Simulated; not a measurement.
**CH₄GeOS: inputs that go wrong**

Aim: try 3 inputs for CH₄GeOS as typed, read how each ends, and find what has to change.

Computed with an electronic-structure code, Gaussian basis. Level: the settings change from run to run.

## (1) The molecule

An earlier PBE0-D4 in a triple-zeta def2 set relaxation fixed the geometry.

SMILES `C[S][Ge][OH]`, 8 atoms, charge 0, spin multiplicity 1.

Atoms are counted from 1 here; the program's logs count them from 0.

Bond lengths: C1–S2 1.811 Å, C1–H5 1.091 Å, C1–H6 1.089 Å, C1–H7 1.091 Å, S2–Ge3 2.254 Å, Ge3–O4 1.787 Å, O4–H8 0.961 Å. Angles: S2–C1–H5 111.3°, S2–C1–H6 107.3°, S2–C1–H7 111.3°, H5–C1–H6 108.2°, H5–C1–H7 110.4°, H6–C1–H7 108.2°, C1–S2–Ge3 106.5°, S2–Ge3–O4 101.6°, Ge3–O4–H8 117.2°.

As a file:

```xyz
8

C    -0.64875    0.80821   -0.23381
S     1.04055    1.18495    0.29855
Ge    2.05457   -0.79479    0.66110
O     0.74700   -1.94727    0.26603
H    -0.65392    0.23893   -1.16472
H    -1.15179    1.75773   -0.41373
H    -1.19919    0.27323    0.54175
H    -0.09637   -1.57808   -0.01087
```

## (2) Try 1

in.yaml reads:

```yaml
crystal:
  periodic: [false, false, false]
  atoms:
    - {symbol: C, position_ang: [-0.648755, 0.808213, -0.233806]}
    - {symbol: S, position_ang: [1.040551, 1.184952, 0.298548]}
    - {symbol: Ge, position_ang: [2.054568, -0.794794, 0.661104]}
    - {symbol: O, position_ang: [0.747004, -1.947272, 0.266027]}
    - {symbol: H, position_ang: [-0.653919, 0.238926, -1.164718]}
    - {symbol: H, position_ang: [-1.151795, 1.757729, -0.413732]}
    - {symbol: H, position_ang: [-1.199189, 0.273229, 0.541751]}
    - {symbol: H, position_ang: [-0.096367, -1.578084, -0.010875]}
basis:
  gaussian: {orbitals: def2-mTZVPP, final_grid: {core_spheres: 1, valence_spheres: 1, degree: 1}}
hamiltonian: {xc: {name: PBE}}
output: {forces: true}
```

On the command line:

```bash
dft run in.yaml --threads 4 --pin off --events-out ev --progress --plain --max-ram 10444MiB
```

Output:

```text
Functional definition: PBE
  name "PBE"
  cite "Perdew, Burke & Ernzerhof, Phys. Rev. Lett. 77, 3865 (1996) doi:10.1103/PhysRevLett.77.3865"
  parent pbe
  parameter kappa = 0.804
  parameter beta = 0.06672455060314922
  exchange = pbe_x(kappa = kappa, mu = beta*pi^2/3)
  correlation = pbe_c(beta = beta)
1158 factors; their error is unknown
mean field evaluation 1: about -70476.8827 eV, gradient 8.1e1 eV
mean field evaluation 2: about -70385.0917 eV, gradient 2.0e2 eV
mean field evaluation 4: about -70487.6118 eV, gradient 2.0e1 eV
mean field evaluation 8: about -70488.8187 eV, gradient 2.9e-1 eV
mean field evaluation 16: about -70490.2054 eV, gradient 1.5e2 eV
mean field evaluation 32: about -70612.7105 eV, gradient 9.9e0 eV
mean field evaluation 64: about -70551.9882 eV, gradient 2.3e2 eV
mean field evaluation 96: about -70612.7243 eV, gradient 2.7e1 eV
mean field evaluation 128: about -70599.3486 eV, gradient 4.8e1 eV
mean field evaluation 160: about -70613.4980 eV, gradient 7.8e-1 eV
mean field evaluation 192: about -70613.6077 eV, gradient 2.5e-1 eV
mean field evaluation 224: about -70611.0968 eV, gradient 3.0e1 eV
mean field evaluation 256: about -70608.4463 eV, gradient 3.3e1 eV
mean field evaluation 288: about -70613.5989 eV, gradient 2.9e0 eV
a density is far from that of the atoms, so the factors are made again for it
1326 factors; integrals over basis functions are off by at most 1.0e-3 eV
mean field evaluation 320: about -70555.1166 eV, gradient 3.3e1 eV
mean field evaluation 352: about -70613.6295 eV, gradient 8.0e-5 eV
mean field evaluation 384: about -70613.2500 eV, gradient 2.2e0 eV
mean field evaluation 416: about -70560.2588 eV, gradient 1.1e2 eV
mean field evaluation 448: about -70456.3939 eV, gradient 3.3e2 eV
mean field evaluation 480: about -70613.3995 eV, gradient 1.8e0 eV
mean field evaluation 512: about -70600.4253 eV, gradient 4.3e1 eV
mean field evaluation 544: about -70612.9276 eV, gradient 8.6e0 eV
mean field -70613.62954508 eV, -2595.0030221443 hartree, gradient 5.9e-6 eV, S^2 0.000000; 10 other end points of the search recorded, 0 dependent functions left out
the calculation of the forces begins
reference -70613.62960759 eV, -2595.0030244418 hartree; 33, 33 occupied and 93, 93 virtual orbitals, 1326 factors
Total energy: -70613.62960759 eV, -2595.0030244418 hartree
Atom 0 at    -0.648755     0.808213    -0.233806 Å, force    -4.219673    -3.395510    -1.450058 eV/Å
Atom 1 at     1.040551     1.184952     0.298548 Å, force    -6.369457     4.063171    -1.997603 eV/Å
Atom 2 at     2.054568    -0.794794     0.661104 Å, force   -23.255443   -21.340109    -7.169220 eV/Å
Atom 3 at     0.747004    -1.947272     0.266027 Å, force   -16.238258    18.178323    -5.404881 eV/Å
Atom 4 at    -0.653919     0.238926    -1.164718 Å, force     3.546446     3.972990     2.700237 eV/Å
Atom 5 at    -1.151795     1.757729    -0.413732 Å, force     0.352365    -6.151785     0.294495 eV/Å
Atom 6 at    -1.199189     0.273229     0.541751 Å, force     4.413334     3.900941    -0.286986 eV/Å
Atom 7 at    -0.096367    -1.578084    -0.010875 Å, force    41.770685     0.771979    13.314015 eV/Å
Dipole moment:    -0.520826     2.074611    -0.223051 e Å
```

It took 28 s on 4 threads of Arm Neoverse V2, shared host; peak memory 0.26 GiB.

**Diagnosis.** The run converged, but a converged run isn't a right one. The integration grid is far too coarse. Its energy carries the error of the grid. Fix: drop final_grid and take the default grid.

## (3) Try 2

in.yaml reads:

```yaml
crystal:
  periodic: [false, false, false]
  atoms:
    - {symbol: C, position_ang: [-0.648755, 0.808213, -0.233806]}
    - {symbol: S, position_ang: [1.040551, 1.184952, 0.298548]}
    - {symbol: Ge, position_ang: [2.054568, -0.794794, 0.661104]}
    - {symbol: O, position_ang: [0.747004, -1.947272, 0.266027]}
    - {symbol: H, position_ang: [-0.653919, 0.238926, -1.164718]}
    - {symbol: H, position_ang: [-1.151795, 1.757729, -0.413732]}
    - {symbol: H, position_ang: [-1.199189, 0.273229, 0.541751]}
    - {symbol: H, position_ang: [-0.096367, -1.578084, -0.010875]}
basis:
  gaussian: {orbitals: def2-SVP}
total_charge: 1
magnetization: {spin_polarized: true, initial_magnetization: 1}
hamiltonian: {xc: {name: M06-2X}}
scf: {lower_state_search: full}
output: {forces: true}
```

The command is unchanged.

Output:

```text
Error: YAML parse error: error: line 16 column 19: hamiltonian.xc: no functional is named "M06-2X"; the names, which are not case-sensitive, are SVWN5, SPW92, PBE, PBE0, PBEsol, revPBE, revPBE0, RPBE, rPW86-PBE, HSE06, wPBEh, LC-wPBE, HISS, HF, BLYP, B3LYP, B3LYP5, BHLYP, CAM-B3LYP, r2SCAN, r2SCANh, r2SCAN0, r2SCAN50, B97, wB97, wB97X, wB97X-V, B97M-V, wB97M-V, B2PLYP, B2GP-PLYP, PBE0-DH, PBE-QIDH
  --> <input>:16:19
   |
14 | total_charge: 1
15 | magnetization: {spin_polarized: true, initial_magnetization: 1}
16 | hamiltonian: {xc: {name: M06-2X}}
   |                   ^ hamiltonian.xc: no functional is named "M06-2X"; the names, which are not case-sensitive, are SVWN5, SPW92, PBE, PBE0, PBEsol, revPBE, revPBE0, RPBE, rPW86-PBE, HSE06, wPBEh, LC-wPBE, HISS, HF, BLYP, B3LYP, B3LYP5, BHLYP, CAM-B3LYP, r2SCAN, r2SCANh, r2SCAN0, r2SCAN50, B97, wB97, wB97X, wB97X-V, B97M-V, wB97M-V, B2PLYP, B2GP-PLYP, PBE0-DH, PBE-QIDH
17 | scf: {lower_state_search: full}
18 | output: {forces: true}
   |
```

It took 0.05 s on 4 threads of Arm Neoverse V2, shared host.

Diagnosis: The program refused the input. The method's name isn't one that the program takes here. It also asks for charge 1 and multiplicity 2, another species or state than the molecule above. Cure: name a functional that the program knows, and set charge and spin to those of the species named.

## (4) Try 3

in.yaml reads:

```yaml
crystal:
  periodic: [false, false, false]
  atoms:
    - {symbol: C, position_ang: [-0.605624, 0.861520, -0.287247]}
    - {symbol: S, position_ang: [0.917349, 1.112002, 0.275854]}
    - {symbol: Ge, position_ang: [2.119545, -0.757546, 0.790559]}
    - {symbol: O, position_ang: [0.553430, -1.919835, 0.185428]}
    - {symbol: H, position_ang: [-0.640627, 0.336973, -1.177574]}
    - {symbol: H, position_ang: [-1.157794, 1.776022, -0.334806]}
    - {symbol: H, position_ang: [-1.089671, 0.182468, 0.597155]}
    - {symbol: H, position_ang: [-0.238685, -1.546319, -0.047461]}
basis:
  gaussian: {orbitals: STO-3G}
hamiltonian: {xc: {name: HF}}
correlation: {active_space: {window: {electrons: 3, orbitals: 2}}}
scf: {lower_state_search: full}
output: {forces: true}
```

Same command.

Output:

```text
Functional definition: HF
  name "HF"
  cite "Fock, Z. Phys. 61, 126 (1930) doi:10.1007/BF01340294"
  parent pbe
  exchange = exact_x
  correlation = 0
470 factors; integrals over basis functions are off by at most 3.5e-5 eV
mean field evaluation 1: about -69614.3994 eV, gradient 2.7e1 eV
mean field evaluation 2: about -69614.5084 eV, gradient 2.7e1 eV
mean field evaluation 4: about -69617.6475 eV, gradient 2.4e0 eV
mean field evaluation 8: about -69617.6934 eV, gradient 2.0e-2 eV
mean field -69617.69052514 eV, -2558.4029382334 hartree, gradient 2.0e-6 eV, S^2 0.000000; 0 other end points of the search recorded, 0 dependent functions left out
reference -69617.69052514 eV, -2558.4029382334 hartree; 33, 33 occupied and 8, 8 virtual orbitals, 470 factors
Error: 3 electrons in 2 orbitals form no window around the highest filled level of the reference
```

Wall time 0.15 s (4 threads of Arm Neoverse V2, shared host).

**Diagnosis.** The run stopped with an error. The active space doesn't fit the electrons. Its coordinates are also moved off the relaxed structure. Cure: choose a window whose electrons and orbitals fit the reference.

## (5) Summary

```csv
try,level,ended,cause,time
1,PBE/def2-mTZVPP,converged,the integration grid is far too coarse,28 s
2,M06-2X/def2-SVP,refused,the method's name isn't one that the program takes here,0.05 s
3,HF/STO-3G,stopped by an error,the active space doesn't fit the electrons,0.15 s
```

**Reading.** 1 converged, 1 refused, 1 stopped by an error. A refusal costs next to no computing time. The dangerous case is the input that converges on a wrong geometry, charge, spin, basis or grid: often only a look at the input shows it.
